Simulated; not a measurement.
**Mg⁺ in [Ne] 3s1: an all-electron calculation**

Aim: the levels, the sizes of the orbitals and the parts of the energy of the magnesium ion Mg+.

The numbers are computed with a radial shooting solver on a logarithmic mesh, Libxc functionals (scalar-relativistic Kohn-Sham, PBE, spin-polarised, spherical densities, point nucleus; open shells are filled with parallel spins first), except any that are marked as measured or tabulated.

## Step 1: Starting point

| Property | Result |
| --- | --- |
| element | magnesium (Z = 12) |
| charge | +1 |
| electrons | 11 |
| configuration | [Ne] 3s1 |

The outer shells:

Mg⁺
```
[Ne] core
3s [↑ ]
```

## Step 2: The run

The run's settings:

```text
Z 12
configuration [Ne] 3s1 3p0 4s0 3d0 4f0
relativity scalar-relativistic
functional pbe,pbe
spin polarised
nucleus point
c 137.035999084
```

Launch:

```
> python run_ks.py task.json out
```

This one command runs every case of the session in turn.

**Question.** What will this run give?

**Answer**, as computed:

| quantity | value |
| --- | --- |
| total energy | -199.99969 hartree |
| exchange-correlation share of it | 8.08 % |
| −T/E | 1.0013 |
| highest occupied level | 3s up, -11.917 eV |
| most extended occupied level | 3s up, <r> = 2.77 bohr |
| radius at density 0.001 e/bohr³ | 3.79 bohr |
| maxima of the radial density | 2 |
| ionisation energy, NIST | 15.035 (exp.) eV |

What this shows: The radial density shows 2 maxima for 3 occupied principal shells; where shells overlap, one shows as a shoulder or not at all. Minus the highest eigenvalue, 11.917 eV, is 79 % of the tabulated ionisation energy (15.035 eV); the potential of a semilocal functional falls off too fast, so its top eigenvalue is too shallow. 

**Sources of the measured values.**

From NIST: ionisation energy of Mg⁺ 15.0353 eV.

The run behind this took 0.17 s of wall time on one thread of Arm Neoverse N1. The host was shared with other jobs.
